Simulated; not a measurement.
# CH₅F₂MoNO₂: one molecule under many settings, part 2 of 2

Gaussian basis; the settings change from run to run. Earlier steps stand in the parts before.

### 6 B3LYP/cc-pVTZ-DK

Options: atoms shaken by 0.03 Å, D3(BJ) dispersion.

Contents of in.yaml:

```yaml
crystal:
  periodic: [false, false, false]
  atoms:
    - {symbol: C, position_ang: [0.419105, -0.779417, 1.867481]}
    - {symbol: N, position_ang: [0.157824, -0.453367, 0.535898]}
    - {symbol: Mo, position_ang: [0.035963, 0.316699, -0.967108]}
    - {symbol: O, position_ang: [-1.004024, -0.836489, -2.077303]}
    - {symbol: O, position_ang: [0.648738, 2.114128, -0.975894]}
    - {symbol: F, position_ang: [-1.614625, 1.200329, -0.532762]}
    - {symbol: F, position_ang: [1.564766, -0.131023, -1.888825]}
    - {symbol: H, position_ang: [0.451502, -1.870408, 1.959547]}
    - {symbol: H, position_ang: [1.379090, -0.355235, 2.213461]}
    - {symbol: H, position_ang: [-0.382218, -0.421074, 2.505467]}
    - {symbol: H, position_ang: [-1.548169, -1.617001, -1.837583]}
    - {symbol: H, position_ang: [-0.062033, 2.775136, -0.757730]}
basis:
  gaussian: {orbitals: cc-pVTZ-DK}
hamiltonian: {xc: {name: B3LYP}, dispersion: d3bj}
output: {forces: true}
```

On the command line:

```bash
$ dft run in.yaml --threads 4 --pin off --events-out ev --progress --plain --max-ram 11315MiB
```

What it wrote (excerpt; [...] marks lines left out):

```text
Functional definition: B3LYP
  name "B3LYP"
  cite "Stephens, Devlin, Chabalowski & Frisch, J. Phys. Chem. 98, 11623 (1994) doi:10.1021/j100096a001"
  cite "Becke, Phys. Rev. A 38, 3098 (1988) doi:10.1103/PhysRevA.38.3098"
  cite "Lee, Yang & Parr, Phys. Rev. B 37, 785 (1988) doi:10.1103/PhysRevB.37.785"
  cite "Vosko, Wilk & Nusair, Can. J. Phys. 58, 1200 (1980) doi:10.1139/p80-159"
[...]
1934 factors; their error is unknown
[...]
mean field -122319.28431235 eV, -4495.1507874903 hartree, gradient 6.3e-5 eV, S^2 0.000000; 0 other end points of the search recorded, 0 dependent functions left out
[...]
reference -122319.28467292 eV, -4495.1508007407 hartree; 47, 47 occupied and 280, 280 virtual orbitals, 1934 factors
Total energy: -122319.78581918 eV, -4495.1692175262 hartree
Relativity: scalar
[...]
Atom 2 at     0.035963     0.316699    -0.967108 Å, force    -2.019461    -0.646591    -0.286945 eV/Å
Atom 3 at    -1.004024    -0.836489    -2.077303 Å, force    -0.164637    -0.330907     0.250365 eV/Å
Atom 4 at     0.648738     2.114128    -0.975894 Å, force    -0.879800     1.079892     0.288646 eV/Å
Atom 5 at    -1.614625     1.200329    -0.532762 Å, force    -0.131069     0.164652    -0.104088 eV/Å
Atom 6 at     1.564766    -0.131023    -1.888825 Å, force     0.896223    -0.137715    -0.257415 eV/Å
Atom 7 at     0.451502    -1.870408     1.959547 Å, force     0.115051     0.062904     0.135463 eV/Å
Atom 8 at     1.379090    -0.355235     2.213461 Å, force    -0.357581    -0.136580    -0.164443 eV/Å
Atom 9 at    -0.382218    -0.421074     2.505467 Å, force    -0.168991     0.179774     0.180156 eV/Å
Atom 10 at    -1.548169    -1.617001    -1.837583 Å, force     0.584719     0.891115    -0.025967 eV/Å
Atom 11 at    -0.062033     2.775136    -0.757730 Å, force     1.082483    -0.884777    -0.262269 eV/Å
Dipole moment:    -0.129501    -0.405709     0.733689 e Å
```

Run time: 16 s. Hardware: 4 threads of Arm Neoverse V1, shared host; peak memory 1.5 GiB.

Largest force 2.140 eV/Å, dipole 4.07 D.

### 7 r2SCAN/def2-TZVPD

Contents of in.yaml:

```yaml
crystal:
  periodic: [false, false, false]
  atoms:
    - {symbol: C, position_ang: [0.430795, -0.806160, 1.857404]}
    - {symbol: N, position_ang: [0.197532, -0.453620, 0.508156]}
    - {symbol: Mo, position_ang: [-0.015954, 0.304672, -0.984133]}
    - {symbol: O, position_ang: [-1.026492, -0.809197, -2.091730]}
    - {symbol: O, position_ang: [0.634650, 2.084113, -1.002463]}
    - {symbol: F, position_ang: [-1.638326, 1.201219, -0.538330]}
    - {symbol: F, position_ang: [1.570546, -0.115726, -1.859914]}
    - {symbol: H, position_ang: [0.477440, -1.893930, 1.960811]}
    - {symbol: H, position_ang: [1.373222, -0.373873, 2.205924]}
    - {symbol: H, position_ang: [-0.385029, -0.425736, 2.480743]}
    - {symbol: H, position_ang: [-1.568721, -1.539847, -1.785379]}
    - {symbol: H, position_ang: [0.027335, 2.772785, -0.716988]}
basis:
  gaussian: {orbitals: def2-TZVPD}
hamiltonian: {xc: {name: r2SCAN}}
```

The command is unchanged.

What it wrote:

```text
Functional definition: r2SCAN
  name "r2SCAN"
  cite "Furness, Kaplan, Ning, Perdew & Sun, J. Phys. Chem. Lett. 11, 8208 (2020) doi:10.1021/acs.jpclett.0c02405"
  cite "Furness, Kaplan, Ning, Perdew & Sun, J. Phys. Chem. Lett. 11, 9248 (2020) doi:10.1021/acs.jpclett.0c03077"
  parent r2scan
  parameter k0 = 0.174
  parameter k1 = 0.065
  parameter a1 = 4.9479
  exchange = r2scan_x(k0 = k0, k1 = k1, a1 = a1)
  correlation = r2scan_c
1678 factors; their error is unknown
mean field evaluation 1: about -13971.0247 eV, gradient 1.3e2 eV
mean field evaluation 2: about -13702.7899 eV, gradient 3.8e2 eV
mean field evaluation 4: about -13987.4893 eV, gradient 7.6e1 eV
mean field evaluation 8: about -13998.5124 eV, gradient 1.5e0 eV
mean field evaluation 16: about -13998.4916 eV, gradient 1.4e-2 eV
mean field -13998.49157984 eV, -514.4350770408 hartree, gradient 3.9e-5 eV, S^2 0.000000; 0 other end points of the search recorded, 0 dependent functions left out
reference -13998.49160474 eV, -514.4350779557 hartree; 33, 33 occupied and 286, 286 virtual orbitals, 1678 factors
Total energy: -13998.49160474 eV, -514.4350779557 hartree
```

It took 10 s on 4 threads of Arm Neoverse V1, shared host; peak memory 0.58 GiB.

### 8 B3LYP5/def2-SVPD

Set apart from the defaults: atoms shaken by 0.08 Å, the search for lower states set to full.

Contents of in.yaml:

```yaml
crystal:
  periodic: [false, false, false]
  atoms:
    - {symbol: C, position_ang: [0.451286, -0.740671, 1.935658]}
    - {symbol: N, position_ang: [0.089019, -0.428061, 0.578727]}
    - {symbol: Mo, position_ang: [-0.028502, 0.316135, -1.043003]}
    - {symbol: O, position_ang: [-0.895747, -0.759357, -2.101914]}
    - {symbol: O, position_ang: [0.725824, 2.103582, -1.087898]}
    - {symbol: F, position_ang: [-1.640919, 1.199696, -0.621339]}
    - {symbol: F, position_ang: [1.501410, -0.089780, -1.723139]}
    - {symbol: H, position_ang: [0.437788, -1.972741, 1.839698]}
    - {symbol: H, position_ang: [1.475741, -0.415291, 2.341699]}
    - {symbol: H, position_ang: [-0.379331, -0.371829, 2.501895]}
    - {symbol: H, position_ang: [-1.539363, -1.519783, -1.730449]}
    - {symbol: H, position_ang: [0.010382, 2.766603, -0.692927]}
basis:
  gaussian: {orbitals: def2-SVPD}
hamiltonian: {xc: {name: B3LYP5}}
scf: {lower_state_search: full}
```

Same command.

What it wrote (excerpt; [...] marks lines left out):

```text
Functional definition: B3LYP5
  name "B3LYP5"
  cite "Stephens, Devlin, Chabalowski & Frisch, J. Phys. Chem. 98, 11623 (1994) doi:10.1021/j100096a001"
  cite "Becke, Phys. Rev. A 38, 3098 (1988) doi:10.1103/PhysRevA.38.3098"
  cite "Lee, Yang & Parr, Phys. Rev. B 37, 785 (1988) doi:10.1103/PhysRevB.37.785"
  cite "Vosko, Wilk & Nusair, Can. J. Phys. 58, 1200 (1980) doi:10.1139/p80-159"
[...]
1738 factors; their error is unknown
[...]
mean field -13980.28682079 eV, -513.7660644851 hartree, gradient 5.5e-5 eV, S^2 0.000000; 4 other end points of the search recorded, 0 dependent functions left out
reference -13980.28714194 eV, -513.7660762873 hartree; 33, 33 occupied and 173, 173 virtual orbitals, 1738 factors
Total energy: -13980.28714194 eV, -513.7660762873 hartree
```

Run time: 14 s. Hardware: 4 threads of Arm Neoverse V1, shared host; peak memory 0.79 GiB.

### 9 B2GP-PLYP/def2-SVPD

Set apart from the defaults: coordinates scaled by 0.96.

Contents of in.yaml:

```yaml
crystal:
  periodic: [false, false, false]
  atoms:
    - {symbol: C, position_ang: [0.413563, -0.773914, 1.783108]}
    - {symbol: N, position_ang: [0.189631, -0.435475, 0.487830]}
    - {symbol: Mo, position_ang: [-0.015316, 0.292485, -0.944768]}
    - {symbol: O, position_ang: [-0.985432, -0.776829, -2.008060]}
    - {symbol: O, position_ang: [0.609264, 2.000748, -0.962364]}
    - {symbol: F, position_ang: [-1.572793, 1.153170, -0.516797]}
    - {symbol: F, position_ang: [1.507724, -0.111097, -1.785517]}
    - {symbol: H, position_ang: [0.458342, -1.818172, 1.882378]}
    - {symbol: H, position_ang: [1.318293, -0.358918, 2.117687]}
    - {symbol: H, position_ang: [-0.369628, -0.408707, 2.381513]}
    - {symbol: H, position_ang: [-1.505972, -1.478254, -1.713964]}
    - {symbol: H, position_ang: [0.026242, 2.661873, -0.688309]}
basis:
  gaussian: {orbitals: def2-SVPD}
hamiltonian: {xc: {name: B2GP-PLYP}}
```

Launched as before.

What it wrote (excerpt; [...] marks lines left out):

```text
Functional definition: B2GP-PLYP
  name "B2GP-PLYP"
  cite "Karton, Tarnopolsky, Lamère, Schatz & Martin, J. Phys. Chem. A 112, 12868 (2008) doi:10.1021/jp801805p"
  cite "Becke, Phys. Rev. A 38, 3098 (1988) doi:10.1103/PhysRevA.38.3098"
  cite "Lee, Yang & Parr, Phys. Rev. B 37, 785 (1988) doi:10.1103/PhysRevB.37.785"
[...]
2003 factors; integrals over basis functions are off by at most 8.2e-4 eV
[...]
mean field -13952.13414654 eV, -512.7314727893 hartree, gradient 3.0e-6 eV, S^2 0.000000; 0 other end points of the search recorded, 0 dependent functions left out
6 core orbitals not correlated: weight in the atoms' cores, before any rotation towards them, 1.000 or more for the frozen orbitals, at most 0.000 for the correlated occupied ones
reference -13952.13429610 eV, -512.7314782855 hartree; 27, 27 occupied and 173, 173 virtual orbitals, 2003 factors
second order -50.14810698 eV of doubles, -0.00000000 eV of singles
Total energy: -13970.18761462 eV, -513.3949255039 hartree
```

Run time: 9.5 s. Hardware: 4 threads of Arm Neoverse V1, shared host; peak memory 0.74 GiB.

### 10 The runs in one table

```tsv
level	charge	multiplicity	geometry	functions	energy (eV)	time
wB97M-V/x2c-TZVPPall	0	1	relaxed	335	-122308.065	3.3 min
wB97X/def2-SVPD	0	3	relaxed	206	-13981.420	29 s
CAM-B3LYP/def2-TZVP	0	1	scaled	256	-13981.826	8.5 s
B2GP-PLYP/def2-TZVPD	0	1	relaxed	319	-13989.293	42 s
B3LYP/cc-pVTZ-DK	0	1	shaken	327	-122319.786	16 s
r2SCAN/def2-TZVPD	0	1	relaxed	319	-13998.492	10 s
B3LYP5/def2-SVPD	0	1	shaken	206	-13980.287	14 s
B2GP-PLYP/def2-SVPD	0	1	scaled	206	-13970.188	9.5 s
```

### 11 Results

This closing draws on all 2 parts.

```
                                         quantity                          value
                                             runs                              8
                                         quickest     CAM-B3LYP/def2-TZVP, 8.5 s
                                          slowest  wB97M-V/x2c-TZVPPall, 3.3 min
spread of total energies, same state and geometry                    108318.8 eV
                  dipole, same state and geometry                 4.40 to 4.70 D
```

In words: Run time spans a factor of 23, from CAM-B3LYP/def2-TZVP to wB97M-V/x2c-TZVPPall. The jobs differ in tasks and options as well as level. Total energies at one charge and spin differ by 108319 eV between levels, so only differences within one level mean anything. Some of these runs are scalar-relativistic and others not, which shifts the totals of all-electron atoms past neon by several eV an atom and more; core potentials, where a basis has them, take the core out of the total altogether. At the PBE0-D4/def2-TZVP geometry and in the same state, the sound runs without point charges leave forces up to 1.39 eV/Å (B2GP-PLYP/def2-TZVPD), against 5.8 eV/Å where the atoms were moved.
